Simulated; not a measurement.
The system is MnRu.

```
CELL_PARAMETERS angstrom
2.62522 0.00000 0.00000
-1.31261 2.27351 0.00000
0.00000 0.00000 4.06551
ATOMIC_POSITIONS crystal
Ru 0.33333 0.66667 0.00000
Mn 0.66667 0.33333 0.50000
```

The cell comes from a database or a generator and needn't be the stable form of this composition.

* Program: an electronic-structure code
* Task: relaxation of cell and atoms
* Functional: HSE03
* Potentials or basis: built-in PAW
* Cutoff: 420 eV (not typed: the program's choice for these potentials)
* k mesh: 6 × 6 × 4
* Occupations: fermi-dirac, width 0.05 eV
* Spin: collinear spin, ferromagnetic start
* Starting moments: [1.0, 4.0] μB

At the start: volume 12.13 Å³/atom.

Problem. Where does the relaxation end?

Solution. It ends after 10 steps and the volume is 14.53 Å³/atom (+19.7 %); space group P-6m2 (No. 187, to 0.05 Å); moment 3.67 μB per cell.

Step by step:
| step | energy change (eV) | largest force (eV/Å) | volume (Å³) |
| --- | --- | --- | --- |
| 1 | 0.0000 | 0.0000 | 24.26 |
| 2 | -0.4957 | 0.0000 | 27.66 |
| 3 | -0.5271 | 0.0000 | 28.70 |
| 4 | -0.5301 | 0.0000 | 28.96 |
| 5 | -0.5313 | 0.0000 | 29.10 |
| 6 | -0.5314 | 0.0000 | 29.05 |
| 7 | -0.5315 | 0.0000 | 29.02 |
| 8 | -0.5371 | 0.0000 | 29.02 |
| 9 | -0.5371 | 0.0000 | 29.05 |
| 10 | -0.5371 | 0.0000 | 29.05 |

Final structure:
```
CELL_PARAMETERS angstrom
2.77160 0.00000 0.00000
-1.38580 2.40027 0.00000
0.00000 0.00000 4.36676
ATOMIC_POSITIONS crystal
Ru 0.33333 0.66667 0.00000
Mn 0.66667 0.33333 0.50000
```

Caveat: the k mesh is coarse (spacing up to 0.46 Å⁻¹), so the values aren't converged, least of all with exact exchange; the magnetic or orbital state may not be the lowest; the volume moved by over 15 %; the plane-wave basis is chosen anew once the cell has moved, so the energies of steps on either side of that aren't comparable; the PAW data sets come from PBE, with cores solved anew for the run's functional, which leaves a small shift of forces and pressure; the starting moments weren't kept.

The HSE03 cell relaxation behind this (2 atoms in its input) took 4.5 min on one NVIDIA H100 GPU, with 2 threads of AMD EPYC 7R13 (Zen 3). The host was shared with other jobs. The program was a development build.
